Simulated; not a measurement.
# SnO: a normal mode against strain

Aim: map the energy of SnO (P4/nmm, No. 129; 4 atoms in the cell) over two coordinates, and find its wells, ridges and stiffness.

Program: an electronic-structure code. Level of theory: DFT PBE, scalar-relativistic, plane waves, PAW. These are calculated values, not measurements.

1 further run of the same task is left out (set aside as unsound or not needed).

**What is known from experiment.**

The phase meant is tetragonal SnO (α-PbO type, P4/nmm). In ¹¹⁹Sn Mössbauer spectra of a reference powder, the major doublet has a quadrupole splitting of 1.38 ± 0.01 mm/s, stable from 20 to 300 K, and an isomer shift relative to BaSnO₃ that rises on cooling to 2.85 ± 0.01 mm/s at 20 K [1].

Resistivity of polycrystalline powder places the insulator–metal transition near 6 GPa, or near 5 GPa in the same paper's phase diagram [5]; earlier infrared and x-ray work quoted there gives about 5 GPa at room temperature, without structural change [5]. The superconducting onset is 1.3 K at 5.8 GPa and 1.7 K at 7.9 GPa, where zero resistivity is reached at 0.8 K [5]. By the criterion of a 10% resistivity drop, Tc peaks at 1.4 K at 9.3 GPa and falls to about 0.4 K at 16.2 GPa [5].

Tauc plots give an indirect gap of 0.68 eV from photoconductance of an ALD-grown transistor channel containing minority SnO₂, and a direct gap of 2.9 eV from absorption of an ALD film [6]. The exponent printed for the direct plot is that of an indirect gap, but the result lies near the usual direct gap of about 2.7 eV.

Unintentionally doped (001) MBE films have in-plane Seebeck coefficients at room temperature of 480 ± 45 and 523 ± 7 μV/K on YSZ(001), and 616 ± 26 μV/K for a textured film on Al₂O₃(0001), at Hall hole densities of 2.5, 3.8 and 4.8 × 10¹⁸ cm⁻³ respectively [2]. This rise with hole density is the reverse of simple single-band behaviour, so the films do not form a plain doping series.

A sputtered film annealed in air shows Raman peaks at 112.1 and 211 cm⁻¹, assigned to A1g and B1g respectively [4]; the positions are as usual, but the accepted labels are the reverse.

In mixed-valence films under copper oxide, the fitted Sn²⁺ 4d5/2 and 4d3/2 levels lie at 25.6 and 26.7 eV [4]. A calculation without spin-orbit coupling gives a single 4d level, to be compared with their weighted mean, about 0.4 eV deeper than 4d5/2.

Least secure are two XPS features of a mixed SnO₂/SnO powder: an O 1s component at 530.1 eV, which overlaps strongly with that of SnO₂, and a valence-band shoulder near 2.8 eV, attributed to Sn 5s-derived states of SnO by comparison with a summed spectrum [3].

Sources

[1] "Debye Temperature Evaluation for Secondary Battery Cathode of α-SnxFe1−xOOH Nanoparticles Derived from the 57Fe- and 119Sn-Mössbauer Spectra" (2024, doi:10.3390/ijms25052488)
[2] "Plasma-assisted molecular beam epitaxy of SnO(001) films: Metastability, hole transport properties, Seebeck coefficient, and effective hole mass" (2020, arXiv:2007.13448)
[3] "Structural and electronic phase evolution of Tin dioxide" (2016, arXiv:1606.08137)
[4] "Low Temperature Processed Complementary Metal Oxide Semiconductor (CMOS) Device by Oxidation Effect from Capping Layer" (2015, doi:10.1038/srep09617)
[5] "Superconductivity in SnO: a Nonmagnetic Analog to Fe-based Superconductors?" (2010, arXiv:1009.3787)
[6] "Defect density of states of tin oxide and copper oxide p-type thin-film transistors" (2024, arXiv:2412.09533)

This is context; the session makes no direct comparison.

### Step 1. The structure to begin with

The structure is tetragonal, space group P4/nmm (No. 129). The conventional cell has a = 3.867 Å, b = 3.867 Å, c = 5.072 Å, α = 90.00°, β = 90.00°, γ = 90.00°. Sn (site symmetry 4mm) has 4 O at 2.25 Å as nearest neighbours. O (site symmetry -4m2) has 4 Sn at 2.25 Å as nearest neighbours.

Structure file:

```xyz
4
Lattice="3.8672 0.0000 0.0000 0.0000 3.8672 0.0000 0.0000 0.0000 5.0719" Properties=species:S:1:pos:R:3 pbc="T T T"
Sn    0.0000    1.9336    1.1589
Sn    1.9336    0.0000    3.9131
O     0.0000    0.0000    0.0000
O     1.9336    1.9336    0.0000
```

This cell was relaxed beforehand with the same method: volume 18.96 Å³/atom, gap on the mesh 0.50 eV.

### Step 2. Plan of the scan

The energy is mapped over a normal mode and a strain (zone-centre modes of the cell shown) (x along [1 0 0], y along [0 1 0], z along [0 0 1] of the conventional cell).

First coordinate, amplitude of mode 4 (105 cm⁻¹), largest displacement in the unstrained cell: 5 values from −0.250 Å. Second coordinate, equal normal strain along x and y: 5 values from −4 to 4 %.

Nothing else is relaxed (the pattern is fixed in fractional coordinates). Energies count from the relaxed high-symmetry cell. Points are written as (first, second).

The modes come from a phonon run on the reference cell, made beforehand.

The patterns, per unit of each coordinate (Å):

```tsv
atom	x1	y1	z1
Sn1	1.000	0.000	0.000
Sn2	-1.000	0.000	0.000
O3	-0.108	0.000	0.000
O4	0.108	0.000	0.000
```

Below, 8 of the grid's runs; all are launched alike.

### Step 3. Point (0.000 Å, −4 %)

input.yaml reads:

```yaml
crystal:
  lattice:
    - [3.7124716293, 0.0, 0.0]
    - [0.0, 3.7124716293, 0.0]
    - [0.0, 0.0, 5.071934697]
  atoms:
    - { symbol: Sn, position: [0.0, 0.5, 0.2284856918] }
    - { symbol: Sn, position: [0.5, 0.0, 0.7715143082] }
    - { symbol: O, position: [0.0, 0.0, 0.0] }
    - { symbol: O, position: [0.5, 0.5, 0.0] }
basis:
  ecutwfc: 520.0
kpoints:
  mp_grid: { grid: [10, 10, 8] }
hamiltonian:
  xc: pbe
  pseudopotentials: { kind: paw, paw: { folder: soft_1 } }
scf:
  occupations: { method: gaussian, width: 0.05 }
output:
  forces: true
  stress: true
  eigenvalues: true
```

Started as:

```bash
dft run input.yaml --threads 1 --pin off --max-ram 2048MiB --backend cpu --events-out ev --progress --plain --runs-dir out
```

The log of the run, cut to the lines that bear on the results:

```text
Warning: RAYON_NUM_THREADS=1 ignored (pool sized by the plan → 1); use --threads N
[...]
Pseudopotentials: kind: paw
Pseudopotential: Sn, paw, valence charge 14, recommended cutoff 420 eV (normal), <dir>
Pseudopotential: O, paw, valence charge 6, recommended cutoff 420 eV (normal), <dir>
Functional definition: PBE
[...]
Crystal: 4 atoms, lattice volume = 69.904 Å³
Basis set: ecut = 520 eV, 1891 PW (Γ), exchange–correlation on 60×60×80 points (8 copies of the dense FFT grid, shifted against one another)
Bands: 24, of which v1, the nominal top of the filled ones, is band 20 counted from 1 (19 counted from 0)
Symmetry: 16 space group operations
Space group: P4/nmm (ITA 129), of the structure as read, at distance tolerance 4.1e-5 Å
k-points: 105 of 800
[...]
SCF iter   1: F=—  HF=-13184.016773 eV  |F-HF|=—  |Δ(HF+E_count)|=         —  Δρ=4.79e-2  dr2=2.36e0  ethr=3.10e-3  ⟨swp⟩=5.9  Hψ=11992  notcnv=0
[...]
SCF iter   9: F=-13183.403299 eV  HF=-13183.403299 eV  |F-HF|=3.26e-8  |Δ(HF+E_count)|=   3.33e-7  Δρ=7.35e-6  dr2=3.27e-8  ethr=2.50e-10  ⟨swp⟩=4.8  Hψ=12971  notcnv=0
[...]
SCF converged after 9 iterations
Free energy (F): -13183.403299 eV
[...]
E sigma→0 (E₀):  -13183.403270 eV
Entropy (-TS):   -0.000057 eV (-0.014 meV/atom)
Fermi energy:    10.374295 eV
[...]
--- Forces (eV/Å), atoms counted from 1 ---
  atom   1  Sn     0.00000000     0.00000000     0.99205665
  atom   2  Sn    -0.00000000     0.00000000    -0.99205665
  atom   3  O      0.00000000     0.00000000     0.00000000
  atom   4  O     -0.00000000     0.00000000     0.00000000
[...]
--- Stress (GPa, compression-positive) ---
       10.421792       0.000000      -0.000000
        0.000000      10.421792      -0.000000
       -0.000000      -0.000000       5.542056
  P = ⅓ Tr σ = 8.7952 GPa (87.952 kbar)
--- Band table (eV; the first three rows and the last of 105) ---
  k-point 0: bands = ["-12.0217", "-11.5043", "-11.4727", "-11.4727", "-11.4263", "-11.4053", "-11.3757", "-11.3643", "-11.3360", "-11.3360", "-10.5805", "-7.5291", "1.9103", "3.5267", "3.5874", "3.5874", "6.4259", "6.8741", "6.8741", "10.3261", "12.4240", "14.0609", "15.2668", "15.2668"]
[...]
```

Wall time 13 s (1 thread of Intel Xeon Platinum 8259CL at 2.50GHz (Skylake/Cascade Lake), shared host); peak memory 0.51 GiB.

Energy on the map's scale: 0.180 eV.

### Step 4. Changed: occupations.method tetrahedron_uncorrected, preconditioner resta, accuracy low, width left out

Changes to input.yaml since step 3:

```diff
@@ -18,6 +18,8 @@
 scf:
-  occupations: { method: gaussian, width: 0.05 }
+  occupations: { method: tetrahedron_uncorrected }
+  mixing: { preconditioner: resta }
 output:
   forces: true
+  eigenvalues: true
   stress: true
-  eigenvalues: true
+accuracy: low
```

Started as:

```bash
dft run input.yaml --threads 1 --pin off --max-ram 2048MiB --backend cpu --events-out ev --progress --plain --runs-dir out
```

The log of the run, cut to the lines that bear on the results:

```text
Warning: RAYON_NUM_THREADS=1 ignored (pool sized by the plan → 1); use --threads N
[...]
Pseudopotentials: kind: paw
Pseudopotential: Sn, paw, valence charge 14, recommended cutoff 420 eV (normal), <dir>
Pseudopotential: O, paw, valence charge 6, recommended cutoff 420 eV (normal), <dir>
Functional definition: PBE
[...]
Crystal: 4 atoms, lattice volume = 69.904 Å³
Basis set: ecut = 520 eV, 1891 PW (Γ), exchange–correlation on 60×60×80 points (8 copies of the dense FFT grid, shifted against one another)
Bands: 24, of which v1, the nominal top of the filled ones, is band 20 counted from 1 (19 counted from 0)
Symmetry: 16 space group operations
Space group: P4/nmm (ITA 129), of the structure as read, at distance tolerance 4.1e-5 Å
k-points: 105 of 800
[...]
SCF iter   1: F=—  HF=-13184.015857 eV  |F-HF|=—  |Δ(HF+E_count)|=         —  Δρ=4.79e-2  dr2=2.36e0  ethr=3.10e-3  ⟨swp⟩=6.1  Hψ=12085  notcnv=0
[...]
SCF iter   9: F=-13183.403286 eV  HF=-13183.403286 eV  |F-HF|=7.39e-9  |Δ(HF+E_count)|=   2.79e-7  Δρ=2.93e-6  dr2=7.97e-9  ethr=2.50e-10  ⟨swp⟩=5.6  Hψ=9864  notcnv=0
[...]
SCF converged after 9 iterations
Free energy (F): -13183.403286 eV
[...]
E sigma→0 (E₀):  -13183.403286 eV
Fermi energy:    10.326262 eV
[...]
--- Forces (eV/Å), atoms counted from 1 ---
  atom   1  Sn     0.00000000     0.00000000     0.99076203
  atom   2  Sn    -0.00000000     0.00000000    -0.99076203
  atom   3  O      0.00000000     0.00000000    -0.00000000
  atom   4  O     -0.00000000     0.00000000     0.00000000
[...]
--- Stress (GPa, compression-positive) ---
       10.425964       0.000000      -0.000000
        0.000000      10.425964      -0.000000
       -0.000000      -0.000000       5.543737
  P = ⅓ Tr σ = 8.7986 GPa (87.986 kbar)
--- Band table (eV; the first three rows and the last of 105) ---
[... band rows left out ...]
[...]
```

Wall time 12 s (1 thread of Intel Xeon Platinum 8259CL at 2.50GHz (Skylake/Cascade Lake), shared host); peak memory 0.5 GiB.

```tsv
run	ending	energy change	pressure (GPa)	gap (eV)	force (eV/Å)	cycles	time
step 3	converged	0	8.8	0.10	0.99	9	13 s
variant	converged	0.0 meV/atom (σ→0)	8.8	0.10	0.99	9	12 s
```

Changing the smearing and mixing leaves the energy as it was (0.0 meV/atom).

### Step 5. The run at (−0.250 Å, −4 %)

Changes to input.yaml since step 3:

```diff
@@ -6,6 +6,6 @@
   atoms:
-    - { symbol: Sn, position: [0.0, 0.5, 0.2284856918] }
-    - { symbol: Sn, position: [0.5, 0.0, 0.7715143082] }
-    - { symbol: O, position: [0.0, 0.0, 0.0] }
-    - { symbol: O, position: [0.5, 0.5, 0.0] }
+    - { symbol: Sn, position: [-0.0646469587, 0.5, 0.2284856918] }
+    - { symbol: Sn, position: [0.5646469587, 0.0, 0.7715143082] }
+    - { symbol: O, position: [0.006964862, 0.0, 0.0] }
+    - { symbol: O, position: [0.493035138, 0.5, 0.0] }
 basis:
```

Started as:

```bash
dft run input.yaml --threads 1 --pin off --max-ram 2048MiB --backend cpu --events-out ev --progress --plain --runs-dir out
```

The log of the run, cut to the lines that bear on the results:

```text
[...]
SCF converged after 11 iterations
Free energy (F): -13182.983090 eV
[...]
E sigma→0 (E₀):  -13182.983089 eV
Entropy (-TS):   -0.000003 eV (-0.001 meV/atom)
Fermi energy:    10.386544 eV
[...]
--- Forces (eV/Å), atoms counted from 1 ---
  atom   1  Sn     1.91751131     0.00000000     1.72457153
  atom   2  Sn    -1.91751131     0.00000000    -1.72457153
  atom   3  O      0.74289531     0.00000000     0.66778353
  atom   4  O     -0.74289531     0.00000000    -0.66778353
[...]
--- Stress (GPa, compression-positive) ---
       15.587216       0.000000       8.732754
        0.000000      10.856078      -0.000000
        8.732754       0.000000       9.632712
  P = ⅓ Tr σ = 12.0253 GPa (120.253 kbar)
--- Band table (eV; the first three rows and the last of 252) ---
  k-point 0: bands = ["-12.1597", "-11.7085", "-11.5432", "-11.5277", "-11.4512", "-11.4493", "-11.4477", "-11.3843", "-11.3629", "-11.3072", "-10.5012", "-7.4947", "1.8760", "3.2043", "3.5728", "3.8607", "6.3325", "6.9017", "6.9055", "10.2918", "12.3006", "13.8008", "15.1447", "15.5685"]
[...]
```

Run time: 32 s. Hardware: 1 thread of Intel Xeon Platinum 8259CL at 2.50GHz (Skylake/Cascade Lake), shared host; peak memory 0.7 GiB.

That is 0.600 eV from the zero.

### Step 6. The run at (−0.250 Å, 0 %)

Changes to input.yaml since step 5:

```diff
@@ -2,4 +2,4 @@
   lattice:
-    - [3.7124716293, 0.0, 0.0]
-    - [0.0, 3.7124716293, 0.0]
+    - [3.8671579472, 0.0, 0.0]
+    - [0.0, 3.8671579472, 0.0]
     - [0.0, 0.0, 5.071934697]
```

Started as:

```bash
dft run input.yaml --threads 1 --pin off --max-ram 2048MiB --backend cpu --events-out ev --progress --plain --runs-dir out
```

The log of the run, cut to the lines that bear on the results:

```text
[...]
SCF converged after 8 iterations
Free energy (F): -13183.261999 eV
[...]
E sigma→0 (E₀):  -13183.261999 eV
Fermi energy:    9.045753 eV
[...]
--- Forces (eV/Å), atoms counted from 1 ---
  atom   1  Sn     1.38642908     0.00000000     0.59574227
  atom   2  Sn    -1.38642908     0.00000000    -0.59574227
  atom   3  O      0.20472573     0.00000000     0.48336757
  atom   4  O     -0.20472573     0.00000000    -0.48336757
[...]
--- Stress (GPa, compression-positive) ---
        4.346982       0.000000       5.965793
        0.000000       0.746211       0.000000
        5.965793       0.000000       3.030657
  P = ⅓ Tr σ = 2.7080 GPa (27.080 kbar)
--- Band table (eV; the first three rows and the last of 252) ---
  k-point 0: bands = ["-13.0855", "-12.7253", "-12.6542", "-12.6509", "-12.6007", "-12.6002", "-12.5970", "-12.5391", "-12.5232", "-12.4756", "-10.9423", "-8.5380", "1.3675", "2.2781", "2.9329", "3.1671", "5.5195", "5.9029", "5.9185", "8.7465", "10.6073", "12.6353", "13.5466", "14.0011"]
[...]
```

Wall time 32 s (1 thread of Intel Xeon Platinum 8259CL at 2.50GHz (Skylake/Cascade Lake), shared host); peak memory 0.73 GiB.

Energy on the map's scale: 0.321 eV.

### Step 7. The run at (−0.250 Å, 4 %)

Changes to input.yaml since step 6:

```diff
@@ -2,4 +2,4 @@
   lattice:
-    - [3.8671579472, 0.0, 0.0]
-    - [0.0, 3.8671579472, 0.0]
+    - [4.0218442651, 0.0, 0.0]
+    - [0.0, 4.0218442651, 0.0]
     - [0.0, 0.0, 5.071934697]
```

Started as:

```bash
dft run input.yaml --threads 1 --pin off --max-ram 2048MiB --backend cpu --events-out ev --progress --plain --runs-dir out
```

The log of the run, cut to the lines that bear on the results:

```text
[...]
SCF converged after 8 iterations
Free energy (F): -13183.210135 eV
[...]
E sigma→0 (E₀):  -13183.210135 eV
Fermi energy:    7.852357 eV
[...]
--- Forces (eV/Å), atoms counted from 1 ---
  atom   1  Sn     0.92503472     0.00000000    -0.25394117
  atom   2  Sn    -0.92503472     0.00000000     0.25394117
  atom   3  O     -0.23791339     0.00000000     0.33294566
  atom   4  O      0.23791339     0.00000000    -0.33294566
[...]
--- Stress (GPa, compression-positive) ---
       -3.385352       0.000000       3.837778
        0.000000      -6.019939       0.000000
        3.837780       0.000000      -1.184572
  P = ⅓ Tr σ = -3.5300 GPa (-35.300 kbar)
--- Band table (eV; the first three rows and the last of 252) ---
  k-point 0: bands = ["-13.9631", "-13.7201", "-13.6892", "-13.6629", "-13.6503", "-13.6503", "-13.6379", "-13.5922", "-13.5804", "-13.5385", "-11.2884", "-9.4029", "0.8798", "1.3884", "2.3942", "2.5915", "4.8286", "5.0502", "5.0834", "7.3670", "9.1844", "11.5494", "12.1314", "12.6145"]
[...]
```

Wall time 34 s (1 thread of Intel Xeon Platinum 8259CL at 2.50GHz (Skylake/Cascade Lake), shared host); peak memory 0.73 GiB.

Energy on the map's scale: 0.373 eV.

### Step 8. Point (−0.250 Å, −2 %)

Changes to input.yaml since step 7:

```diff
@@ -2,4 +2,4 @@
   lattice:
-    - [4.0218442651, 0.0, 0.0]
-    - [0.0, 4.0218442651, 0.0]
+    - [3.7898147883, 0.0, 0.0]
+    - [0.0, 3.7898147883, 0.0]
     - [0.0, 0.0, 5.071934697]
```

Started as:

```bash
dft run input.yaml --threads 1 --pin off --max-ram 2048MiB --backend cpu --events-out ev --progress --plain --runs-dir out
```

The log of the run, cut to the lines that bear on the results:

```text
Warning: RAYON_NUM_THREADS=1 ignored (pool sized by the plan → 1); use --threads N
[...]
Pseudopotentials: kind: paw
Pseudopotential: Sn, paw, valence charge 14, recommended cutoff 420 eV (normal), <dir>
Pseudopotential: O, paw, valence charge 6, recommended cutoff 420 eV (normal), <dir>
Functional definition: PBE
[...]
Crystal: 4 atoms, lattice volume = 72.847 Å³
Basis set: ecut = 520 eV, 1935 PW (Γ), exchange–correlation on 60×60×80 points (8 copies of the dense FFT grid, shifted against one another)
Bands: 24, of which v1, the nominal top of the filled ones, is band 20 counted from 1 (19 counted from 0)
Symmetry: 4 space group operations
Space group: P21/m (ITA 11), of the structure as read, at distance tolerance 4.2e-5 Å
k-points: 252 of 800
[...]
SCF iter   1: F=—  HF=-13183.734392 eV  |F-HF|=—  |Δ(HF+E_count)|=         —  Δρ=4.67e-2  dr2=2.22e0  ethr=3.10e-3  ⟨swp⟩=6.0  Hψ=29304  notcnv=0
[...]
SCF iter   8: F=-13183.170502 eV  HF=-13183.170502 eV  |F-HF|=1.71e-8  |Δ(HF+E_count)|=   8.74e-7  Δρ=9.94e-6  dr2=6.01e-8  ethr=2.50e-10  ⟨swp⟩=5.4  Hψ=34510  notcnv=0
[...]
SCF converged after 8 iterations
Free energy (F): -13183.170502 eV
[...]
E sigma→0 (E₀):  -13183.170502 eV
Fermi energy:    9.697803 eV
[...]
--- Forces (eV/Å), atoms counted from 1 ---
  atom   1  Sn     1.64333514     0.00000000     1.12093190
  atom   2  Sn    -1.64333514     0.00000000    -1.12093190
  atom   3  O      0.46099914     0.00000000     0.57098494
  atom   4  O     -0.46099914     0.00000000    -0.57098494
[...]
--- Stress (GPa, compression-positive) ---
        9.455986       0.000000       7.258623
        0.000000       5.311853      -0.000000
        7.258624      -0.000000       5.966089
  P = ⅓ Tr σ = 6.9113 GPa (69.113 kbar)
--- Band table (eV; the first three rows and the last of 252) ---
[... band rows left out ...]
[...]
```

Run time: 32 s. Hardware: 1 thread of Intel Xeon Platinum 8259CL at 2.50GHz (Skylake/Cascade Lake), shared host; peak memory 0.71 GiB.

On the map this point reads 0.412 eV.

### Step 9. Point (0.000 Å, −2 %)

input.yaml reads:

```yaml
crystal:
  lattice:
    - [3.7898147883, 0.0, 0.0]
    - [0.0, 3.7898147883, 0.0]
    - [0.0, 0.0, 5.071934697]
  atoms:
    - { symbol: Sn, position: [0.0, 0.5, 0.2284856918] }
    - { symbol: Sn, position: [0.5, 0.0, 0.7715143082] }
    - { symbol: O, position: [0.0, 0.0, 0.0] }
    - { symbol: O, position: [0.5, 0.5, 0.0] }
basis:
  ecutwfc: 520.0
kpoints:
  mp_grid: { grid: [10, 10, 8] }
hamiltonian:
  xc: pbe
  pseudopotentials: { kind: paw, paw: { folder: soft_1 } }
scf:
  occupations: { method: gaussian, width: 0.05 }
output:
  forces: true
  stress: true
  eigenvalues: true
```

Started as:

```bash
dft run input.yaml --threads 1 --pin off --max-ram 2048MiB --backend cpu --events-out ev --progress --plain --runs-dir out
```

The log of the run, cut to the lines that bear on the results:

```text
[...]
SCF converged after 9 iterations
Free energy (F): -13183.540390 eV
[...]
E sigma→0 (E₀):  -13183.540390 eV
Entropy (-TS):   -0.000000 eV (-0.000 meV/atom)
Fermi energy:    9.679563 eV
[...]
--- Forces (eV/Å), atoms counted from 1 ---
  atom   1  Sn     0.00000000     0.00000000     0.45848773
  atom   2  Sn    -0.00000000     0.00000000    -0.45848773
  atom   3  O      0.00000000     0.00000000    -0.00000000
  atom   4  O     -0.00000000     0.00000000     0.00000000
[...]
--- Stress (GPa, compression-positive) ---
        4.704772       0.000000      -0.000000
        0.000000       4.704772      -0.000000
       -0.000000      -0.000000       2.446680
  P = ⅓ Tr σ = 3.9521 GPa (39.521 kbar)
--- Band table (eV; the first three rows and the last of 105) ---
  k-point 0: bands = ["-12.5061", "-12.0705", "-12.0501", "-12.0501", "-12.0168", "-11.9946", "-11.9699", "-11.9536", "-11.9333", "-11.9333", "-10.7560", "-8.0577", "1.6558", "3.0386", "3.2581", "3.2581", "6.0056", "6.3631", "6.3631", "9.5288", "11.5301", "13.4470", "14.4515", "14.4515"]
[...]
```

It took 13 s on 1 thread of Intel Xeon Platinum 8259CL at 2.50GHz (Skylake/Cascade Lake), shared host; peak memory 0.52 GiB.

That is 0.042 eV from the zero.

[end of part 1 of 2]
